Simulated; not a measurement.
# ZrCH₂+ (doublet): inputs that go wrong

2 inputs are run for ZrCH₂+ (doublet) as typed; the log has to tell whether the result can be used and what must change.

Program: an electronic-structure code, Gaussian basis. Level of theory: the settings change from run to run. These are calculated values, not measurements.

22 further runs of the same task are left out: 8 that didn't finish, 14 set aside as unsound or not needed. Runs told in other sessions of the task aren't counted.

### 1 What is computed

The geometry is a PBE0/def2-TZVP stationary point (not a proven minimum) of the parent state, kept for this charge and spin. No spin-orbit coupling is included. Elements past krypton take def2 core potentials.

4 atoms, charge 1, spin multiplicity 2.

Atoms are counted from 1 here; the program's logs count them from 0.

Bond lengths: Zr1–C2 1.958 Å, C2–H3 1.095 Å, C2–H4 1.095 Å. Angles: Zr1–C2–H3 123.1°, Zr1–C2–H4 123.1°, H3–C2–H4 113.7°.

### 2 Attempt 1

in.yaml

```yaml
crystal:
  periodic: [false, false, false]
  atoms:
    - {symbol: Zr, position_ang: [0.000000, 0.000000, 0.272416]}
    - {symbol: C, position_ang: [0.000000, 0.000000, -1.685685]}
    - {symbol: H, position_ang: [0.000000, 0.916504, -2.284186]}
    - {symbol: H, position_ang: [0.000000, -0.916504, -2.284186]}
basis:
  gaussian: {orbitals: def2-SVP}
total_charge: 1
magnetization: {spin_polarized: false, initial_magnetization: 1}
correlation: {method: fic_mrcisd_q, electrons: outside_noble_gas, active_space: {window: {electrons: 3, orbitals: 3}, states: [{multiplicity: 2, weights: [-1, 1]}]}}
scf: {lower_state_search: off}
```

Command:

```console
dft run in.yaml --threads 1 --pin off --events-out ev --progress --plain --max-ram 2393MiB
```

The program printed:

```text
Error: set 0 asks for 2 states and needs as many positive weights; it has [-1.0, 1.0]
```

Run time: 0.03 s. Hardware: 1 thread of Arm Neoverse V1, shared host.

Diagnosis: The run was refused. The list of states asked for (weights, spin or count) can't be met. To mend it, mend what the message names.

### 3 Attempt 2

in.yaml

```yaml
crystal:
  periodic: [false, false, false]
  atoms:
    - {symbol: Zr, position_ang: [0.000000, 0.000000, 0.272416]}
    - {symbol: C, position_ang: [0.000000, 0.000000, -1.685685]}
    - {symbol: H, position_ang: [0.000000, 0.916504, -2.284186]}
    - {symbol: H, position_ang: [0.000000, -0.916504, -2.284186]}
basis:
  gaussian: {orbitals: def2-SVP}
total_charge: 1
magnetization: {spin_polarized: false, initial_magnetization: 1}
correlation: {method: sc_nevpt2, electrons: valence, active_space: {window: {electrons: 3, orbitals: 3}, states: [{multiplicity: 2, irrep: 12, weights: [1]}]}}
```

Launched as before.

The program printed:

```text
Functional definition: HF
  name "HF"
  cite "Fock, Z. Phys. 61, 126 (1930) doi:10.1007/BF01340294"
  parent pbe
  exchange = exact_x
  correlation = 0
1018 factors; integrals over basis functions are off by at most 2.3e-7 eV
mean field evaluation 1: about -2301.3336 eV, gradient 7.0e1 eV
mean field evaluation 2: about -2301.3388 eV, gradient 7.0e1 eV
mean field evaluation 4: about -2316.4614 eV, gradient 1.1e1 eV
mean field evaluation 8: about -2317.3894 eV, gradient 9.8e-1 eV
mean field evaluation 16: about -2317.6071 eV, gradient 3.4e-1 eV
mean field evaluation 32: about -2315.1458 eV, gradient 1.8e-6 eV
mean field evaluation 64: about -2317.4925 eV, gradient 5.1e-1 eV
mean field evaluation 96: about -2316.1889 eV, gradient 8.2e0 eV
mean field evaluation 128: about -2317.2320 eV, gradient 3.6e0 eV
mean field evaluation 160: about -2316.9267 eV, gradient 6.6e-1 eV
mean field evaluation 192: about -2313.4720 eV, gradient 1.4e0 eV
mean field evaluation 224: about -2316.2543 eV, gradient 2.3e-4 eV
mean field -2317.60893768 eV, -85.1705575281 hartree, gradient 3.1e-6 eV, S^2 0.750000; 21 other end points of the search recorded, 0 dependent functions left out
reference -2317.60893768 eV, -85.1705575281 hartree; 10, 9 occupied and 45, 46 virtual orbitals, 1018 factors
Error: the irrep 12 is not accepted for these orbitals, which take A1, B1, B2, A2, or 1 to 4
```

Wall time 4.6 s (1 thread of Arm Neoverse V1, shared host).

Diagnosis: The run stopped with an error. The symmetry label isn't among those of the (sub)group in which the program labels its orbitals. Fix: name an irrep that the log lists.

### 4 How the runs ended

| attempt | level | ended | cause | time |
| --- | --- | --- | --- | --- |
| 1 | MRCISD+Q(3,3)/def2-SVP | refused | the list of states asked for (weights, spin or count) can't be met | 0.03 s |
| 2 | NEVPT2(3,3)/def2-SVP | stopped by an error | the symmetry label isn't among those of the (sub)group in which the program labels its orbitals | 4.6 s |

1 refused, 1 stopped by an error.
